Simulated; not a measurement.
# WS₂ with one S vacancy: a line through an energy map, part 2 of 2

One line of a two-coordinate grid on WS₂ with one S vacancy (11 atoms in the cell, cell charge +2): shift of S9 across the path, along [1 2 0] is varied, at path of S9 from its site (0) to the vacancy (1), 3.100 Å = 0.000.

DFT LDA+D3(BJ), scalar-relativistic, plane waves, PAW. Earlier steps stand in the parts before.

### 8 Point (0.000, 0.175 Å)

Contents of input.yaml:

```yaml
crystal:
  lattice:
    - [3.099543257, -5.3685664014, 0.0]
    - [6.199086514, 0.0, 0.0]
    - [3.099543257, -1.7895221338, 5.708267761]
  atoms:
    - { symbol: W, position: [0.5006136535, 0.0006136535, 0.9981590395] }
    - { symbol: W, position: [0.0006136535, 0.0006136535, 0.9981590395] }
    - { symbol: W, position: [0.5006136535, 0.5006136535, 0.9981590395] }
    - { symbol: W, position: [0.0006136535, 0.5006136535, 0.9981590395] }
    - { symbol: S, position: [0.7428304371, 0.2428304371, 0.2715086887] }
    - { symbol: S, position: [0.2428304371, 0.2428304371, 0.2715086887] }
    - { symbol: S, position: [0.7428304371, 0.7428304371, 0.2715086887] }
    - { symbol: S, position: [0.2428304371, 0.7428304371, 0.2715086887] }
    - { symbol: S, position: [0.4089573311, 0.4578530661, 0.7242322718] }
    - { symbol: S, position: [0.9252559094, 0.9252559094, 0.7242322718] }
    - { symbol: S, position: [0.4252559094, 0.9252559094, 0.7242322718] }
total_charge: 2
basis:
  ecutwfc: 420
kpoints:
  mp_grid: { grid: [6, 6, 6] }
hamiltonian:
  xc: lda
  pseudopotentials: { kind: paw, paw: { folder: soft_1 } }
  dispersion: d3bj
scf:
  occupations: { method: gaussian, width: 0.05 }
output:
  forces: true
  stress: true
  eigenvalues: true
  write_density: true
  write_potential: true
  elf: true
  volumetric_format: npy
```

Command:

```bash
> dft run input.yaml --threads 4 --pin off --max-ram 8192MiB --backend cpu --events-out ev --progress --plain --runs-dir out
```

Standard output, cut to the lines that bear on the results:

```text
[...]
SCF converged after 10 iterations
Free energy (F): -46645.141125 eV
[...]
E sigma→0 (E₀):  -46645.137159 eV
Entropy (-TS):   -0.007932 eV (-0.721 meV/atom)
Fermi energy:    11.382238 eV
[...]
--- Forces (eV/Å), atoms counted from 1 ---
  atom   1  W      0.59244328     0.34204729    -0.61803870
  atom   2  W      0.80720847     0.46604203     0.23532272
  atom   3  W      0.48429473    -0.81367569     0.42884554
  atom   4  W     -0.46251645     0.82624939     0.42884554
  atom   5  S     -0.14211944    -0.08205270    -0.28808098
  atom   6  S      0.47573356     0.27466490     0.02466290
  atom   7  S     -0.01928114    -0.54515852     0.00161165
  atom   8  S     -0.48176170     0.25588130     0.00161165
[...]
--- Stress (GPa, compression-positive) ---
       -2.238083      -0.636412       1.366932
       -0.636412      -1.503218       0.789199
        1.366932       0.789198      -1.080310
  P = ⅓ Tr σ = -1.6072 GPa (-16.072 kbar)
--- Band table (eV; the first three rows and the last of 68) ---
[...]
```

Wall time 22 s (4 threads of Intel Xeon Platinum 8259CL at 2.50GHz (Skylake/Cascade Lake), shared host); peak memory 0.91 GiB.

### 9 Grid point (0.000, 0.525 Å)

input.yaml, as its differences from that of step 8:

```diff
@@ -14,3 +14,3 @@
     - { symbol: S, position: [0.2428304371, 0.7428304371, 0.2715086887] }
-    - { symbol: S, position: [0.4089573311, 0.4578530661, 0.7242322718] }
+    - { symbol: S, position: [0.3763601744, 0.5230473794, 0.7242322718] }
     - { symbol: S, position: [0.9252559094, 0.9252559094, 0.7242322718] }
```

Command:

```bash
> dft run input.yaml --threads 4 --pin off --max-ram 8192MiB --backend cpu --events-out ev --progress --plain --runs-dir out
```

Standard output, cut to the lines that bear on the results:

```text
Warning: <dir> the record states the generating functional pbe (its physics header spells it `PBE`), which answers neither for hamiltonian.xc's functional nor for the lda family's — results may be inconsistent (PPs are generated against a specific XC)
[...]
Warning: the engine holds no damping parameters fitted to this dispersion correction and functional, so the run takes those fitted to pbe (hamiltonian.dispersion, under Limitations)
Warning: RAYON_NUM_THREADS=4 ignored (pool sized by the plan → 4); use --threads N
[...]
Pseudopotentials: kind: paw
Pseudopotential: W, paw, valence charge 14, recommended cutoff 420 eV (normal), <dir>
Pseudopotential: S, paw, valence charge 6, recommended cutoff 420 eV (normal), <dir>
Functional definition: SPW92
[...]
Crystal: 11 atoms, lattice volume = 189.972 Å³
Basis set: ecut = 420 eV, 3745 PW (Γ)
Bands: 59, of which v1, the nominal top of the filled ones, is band 48 counted from 1 (47 counted from 0)
Symmetry: 2 space group operations
Space group: Cm (ITA 8), of the structure as read, at distance tolerance 5.7e-5 Å
k-points: 68 of 216 (time reversal used)
[...]
SCF iter   1: F=—  HF=-46651.694653 eV  |F-HF|=—  |Δ(HF+E_count)|=         —  Δρ=7.45e-2  dr2=4.14e1  ethr=3.10e-3  ⟨swp⟩=7.8  Hψ=19579  notcnv=0  defer=1
[...]
SCF iter  11: F=-46643.978268 eV  HF=-46643.978268 eV  |F-HF|=2.38e-9  |Δ(HF+E_count)|=   4.46e-9  Δρ=2.09e-6  dr2=8.98e-9  ethr=1.04e-10  ⟨swp⟩=10.3  Hψ=27767  notcnv=0
[...]
SCF converged after 11 iterations
Free energy (F): -46643.978268 eV
[...]
E sigma→0 (E₀):  -46643.974389 eV
Entropy (-TS):   -0.007760 eV (-0.705 meV/atom)
Fermi energy:    11.486292 eV
[...]
--- Forces (eV/Å), atoms counted from 1 ---
  atom   1  W      0.87788164     0.50684520    -0.75296123
  atom   2  W      1.21380769     0.70079220     0.62658568
  atom   3  W      1.19764465    -1.28619995     1.01864510
  atom   4  W     -0.51505951     1.68029067     1.01864510
  atom   5  S     -0.36615640    -0.21140049    -0.14735813
  atom   6  S      0.36855982     0.21278811    -0.03091514
  atom   7  S     -0.05254474    -0.44488480     0.00192753
  atom   8  S     -0.41155391     0.17693732     0.00192753
[...]
--- Stress (GPa, compression-positive) ---
       -1.134214      -1.810590       2.282439
       -1.810590       0.956475       1.317767
        2.282439       1.317767       1.672296
  P = ⅓ Tr σ = 0.4982 GPa (4.982 kbar)
--- Band table (eV; the first three rows and the last of 68) ---
[...]
```

Run time: 26 s. Hardware: 4 threads of Intel Xeon Platinum 8259CL at 2.50GHz (Skylake/Cascade Lake), shared host; peak memory 0.92 GiB.

### 10 Point (0.000, 0.700 Å)

input.yaml, as its differences from that of step 9:

```diff
@@ -14,3 +14,3 @@
     - { symbol: S, position: [0.2428304371, 0.7428304371, 0.2715086887] }
-    - { symbol: S, position: [0.3763601744, 0.5230473794, 0.7242322718] }
+    - { symbol: S, position: [0.3600615961, 0.555644536, 0.7242322718] }
     - { symbol: S, position: [0.9252559094, 0.9252559094, 0.7242322718] }
```

Command:

```bash
> dft run input.yaml --threads 4 --pin off --max-ram 8192MiB --backend cpu --events-out ev --progress --plain --runs-dir out
```

Standard output, cut to the lines that bear on the results:

```text
Warning: <dir> the record states the generating functional pbe (its physics header spells it `PBE`), which answers neither for hamiltonian.xc's functional nor for the lda family's — results may be inconsistent (PPs are generated against a specific XC)
[...]
Warning: the engine holds no damping parameters fitted to this dispersion correction and functional, so the run takes those fitted to pbe (hamiltonian.dispersion, under Limitations)
Warning: RAYON_NUM_THREADS=4 ignored (pool sized by the plan → 4); use --threads N
[...]
Pseudopotentials: kind: paw
Pseudopotential: W, paw, valence charge 14, recommended cutoff 420 eV (normal), <dir>
Pseudopotential: S, paw, valence charge 6, recommended cutoff 420 eV (normal), <dir>
Functional definition: SPW92
[...]
Crystal: 11 atoms, lattice volume = 189.972 Å³
Basis set: ecut = 420 eV, 3745 PW (Γ)
Bands: 59, of which v1, the nominal top of the filled ones, is band 48 counted from 1 (47 counted from 0)
Symmetry: 2 space group operations
Space group: Cm (ITA 8), of the structure as read, at distance tolerance 5.7e-5 Å
k-points: 68 of 216 (time reversal used)
[...]
SCF iter   1: F=—  HF=-46650.956735 eV  |F-HF|=—  |Δ(HF+E_count)|=         —  Δρ=7.52e-2  dr2=4.19e1  ethr=3.10e-3  ⟨swp⟩=7.7  Hψ=19436  notcnv=0  defer=1
[...]
SCF iter  10: F=-46643.177652 eV  HF=-46643.177652 eV  |F-HF|=2.27e-8  |Δ(HF+E_count)|=   2.01e-8  Δρ=4.31e-6  dr2=5.03e-8  ethr=1.04e-10  ⟨swp⟩=21.6  Hψ=36318  notcnv=0
[...]
SCF converged after 10 iterations
Free energy (F): -46643.177652 eV
[...]
E sigma→0 (E₀):  -46643.175478 eV
Entropy (-TS):   -0.004347 eV (-0.395 meV/atom)
Fermi energy:    11.549421 eV
[...]
--- Forces (eV/Å), atoms counted from 1 ---
  atom   1  W      0.82083574     0.47390973    -0.66488374
  atom   2  W      1.37735461     0.79521606     0.82054298
  atom   3  W      1.29837026    -1.70277499     1.25013160
  atom   4  W     -0.82546127     1.97580913     1.25013160
  atom   5  S     -0.39033716    -0.22536127    -0.08403305
  atom   6  S      0.32856459     0.18969685    -0.04310476
  atom   7  S     -0.06048390    -0.41690029     0.07359207
  atom   8  S     -0.39128819     0.15606955     0.07359207
[...]
--- Stress (GPa, compression-positive) ---
       -0.408774      -2.280227       2.027678
       -2.280227       2.224206       1.170680
        2.027678       1.170681       3.482043
  P = ⅓ Tr σ = 1.7658 GPa (17.658 kbar)
--- Band table (eV; the first three rows and the last of 68) ---
[...]
```

Wall time 22 s (4 threads of Intel Xeon Platinum 8259CL at 2.50GHz (Skylake/Cascade Lake), shared host); peak memory 0.92 GiB.

### 11 A run with other settings

input.yaml, as its differences from that of step 10:

```diff
@@ -17,3 +17,3 @@
     - { symbol: S, position: [0.4252559094, 0.9252559094, 0.7242322718] }
-total_charge: 2
+total_charge: 3
 basis:
@@ -30,7 +30,3 @@
   forces: true
+  eigenvalues: true
   stress: true
-  eigenvalues: true
-  write_density: true
-  write_potential: true
-  elf: true
-  volumetric_format: npy
```

Command:

```bash
> dft run input.yaml --threads 4 --pin off --max-ram 8192MiB --backend cpu --events-out ev --progress --plain --runs-dir out
```

Standard output, cut to the lines that bear on the results:

```text
Warning: <dir> the record states the generating functional pbe (its physics header spells it `PBE`), which answers neither for hamiltonian.xc's functional nor for the lda family's — results may be inconsistent (PPs are generated against a specific XC)
[...]
Warning: the engine holds no damping parameters fitted to this dispersion correction and functional, so the run takes those fitted to pbe (hamiltonian.dispersion, under Limitations)
Warning: RAYON_NUM_THREADS=4 ignored (pool sized by the plan → 4); use --threads N
[...]
Pseudopotentials: kind: paw
Pseudopotential: W, paw, valence charge 14, recommended cutoff 420 eV (normal), <dir>
Pseudopotential: S, paw, valence charge 6, recommended cutoff 420 eV (normal), <dir>
Functional definition: SPW92
[...]
Crystal: 11 atoms, lattice volume = 189.972 Å³
Basis set: ecut = 420 eV, 3745 PW (Γ)
Bands: 59, of which v1, the nominal top of the filled ones, is band 48 counted from 1 (47 counted from 0)
Symmetry: 2 space group operations
Space group: Cm (ITA 8), of the structure as read, at distance tolerance 5.7e-5 Å
k-points: 68 of 216 (time reversal used)
[...]
SCF iter   1: F=—  HF=-46667.804906 eV  |F-HF|=—  |Δ(HF+E_count)|=         —  Δρ=1.04e-1  dr2=7.93e1  ethr=3.10e-3  ⟨swp⟩=7.9  Hψ=19644  notcnv=0  defer=4
[...]
SCF iter  11: F=-46654.569996 eV  HF=-46654.569996 eV  |F-HF|=5.15e-8  |Δ(HF+E_count)|=   8.22e-8  Δρ=3.96e-6  dr2=6.61e-8  ethr=1.05e-10  ⟨swp⟩=16.0  Hψ=22357  notcnv=0
[...]
SCF converged after 11 iterations
Free energy (F): -46654.569996 eV
[...]
E sigma→0 (E₀):  -46654.565653 eV
Entropy (-TS):   -0.008687 eV (-0.790 meV/atom)
Fermi energy:    11.272728 eV
[...]
--- Forces (eV/Å), atoms counted from 1 ---
  atom   1  W      0.69562497     0.40161926    -0.46270512
  atom   2  W      1.19377057     0.68922376     0.95309051
  atom   3  W      0.94754372    -1.57655258     1.38220018
  atom   4  W     -0.89156273     1.60887322     1.38220018
  atom   5  S     -0.35069403    -0.20247329    -0.32562783
  atom   6  S      0.31058897     0.17931863    -0.02323798
  atom   7  S     -0.03502587    -0.36991232     0.11928652
  atom   8  S     -0.33786640     0.15462286     0.11928652
[...]
--- Stress (GPa, compression-positive) ---
        1.833166      -2.057373       1.400984
       -2.057373       4.208816       0.808858
        1.400983       0.808858       3.347435
  P = ⅓ Tr σ = 3.1298 GPa (31.298 kbar)
--- Band table (eV; the first three rows and the last of 68) ---
[...]
```

It took 18 s on 4 threads of Intel Xeon Platinum 8259CL at 2.50GHz (Skylake/Cascade Lake), shared host; peak memory 0.89 GiB.

### 12 Checking the result

This run ends as converged, with warnings (dispersion damping borrowed, pseudo functional mismatch). Its log warns: «<dir> the record states the generating functional pbe (its physics header spells it `PBE`) ...»

The suspect setting: total_charge is 3. The typed charge changes the electron count, so this is no longer the system that was meant.

The way back: set total_charge to 2.

```csv
run,ending,energy change,pressure (GPa),gap (eV),force (eV/Å),cycles,time
step 10,converged,-,1.8,0.00,5.34,10,22 s
altered,converged,not comparable,3.1,0.00,4.95,11,18 s
```

Total energies don't compare across a change of charge; the pressure goes from 1.8 to 3.1 GPa and the largest force goes from 5.34 to 4.95 eV/Å. A charged periodic cell is neutralised by a uniform background, so its energy and pressure also depend on the cell's size.

### 13 Results

What follows sums up all 2 parts.

```
shift of S9 across the path, along [1 2 0] (Å)  step  energy (eV)  slope (eV per Å)  largest force on an atom (eV/Å)
                                        −0.700     3         4.09             −12.4                             15.9
                                        −0.525     4         2.22              −9.0                             10.4
                                        −0.350     5         0.94              −5.6                              6.0
                                        −0.175     6         0.23              −2.6                              2.7
                                         0.000     7         0.00               0.0                              0.7
                                         0.175     8         0.18               2.0                              2.0
                                         0.350     –         0.66               3.4                              3.5
                                         0.525     9         1.34               4.3                              4.6
                                         0.700    10         2.14               4.8                              5.3
```

Energies count from the lowest point of the line. Rows without a step come from runs not printed here or follow by symmetry. Slopes come from the forces (and the stress, where the cell changes), not from differences of energies.

```csv
run,outcome
"step 11, run with total_charge 3 (against step 10)","converged, 11 SCF cycles; not a sound result"
```

**Reading.** The lowest point of the line is at 0.000 Å. A fit to energies and slopes at the lowest point and its two neighbours puts the minimum at 0.0035 Å, with a curvature of about 13 eV per Å². The well is lopsided: two grid steps out, the energy rises by 0.94 eV towards smaller values and 0.66 eV towards larger ones. The highest point computed, at −0.700 Å, lies 4.09 eV above the lowest. This is one cut through a surface in two coordinates; it holds the lowest point sampled, which need not be a minimum. The cell is charged and small, and no correction for images or background is made. Spin-orbit coupling is left out for W. Where forces pass 15 eV/Å atoms stand far too close, the PAW spheres overlap strongly and those numbers are rough.
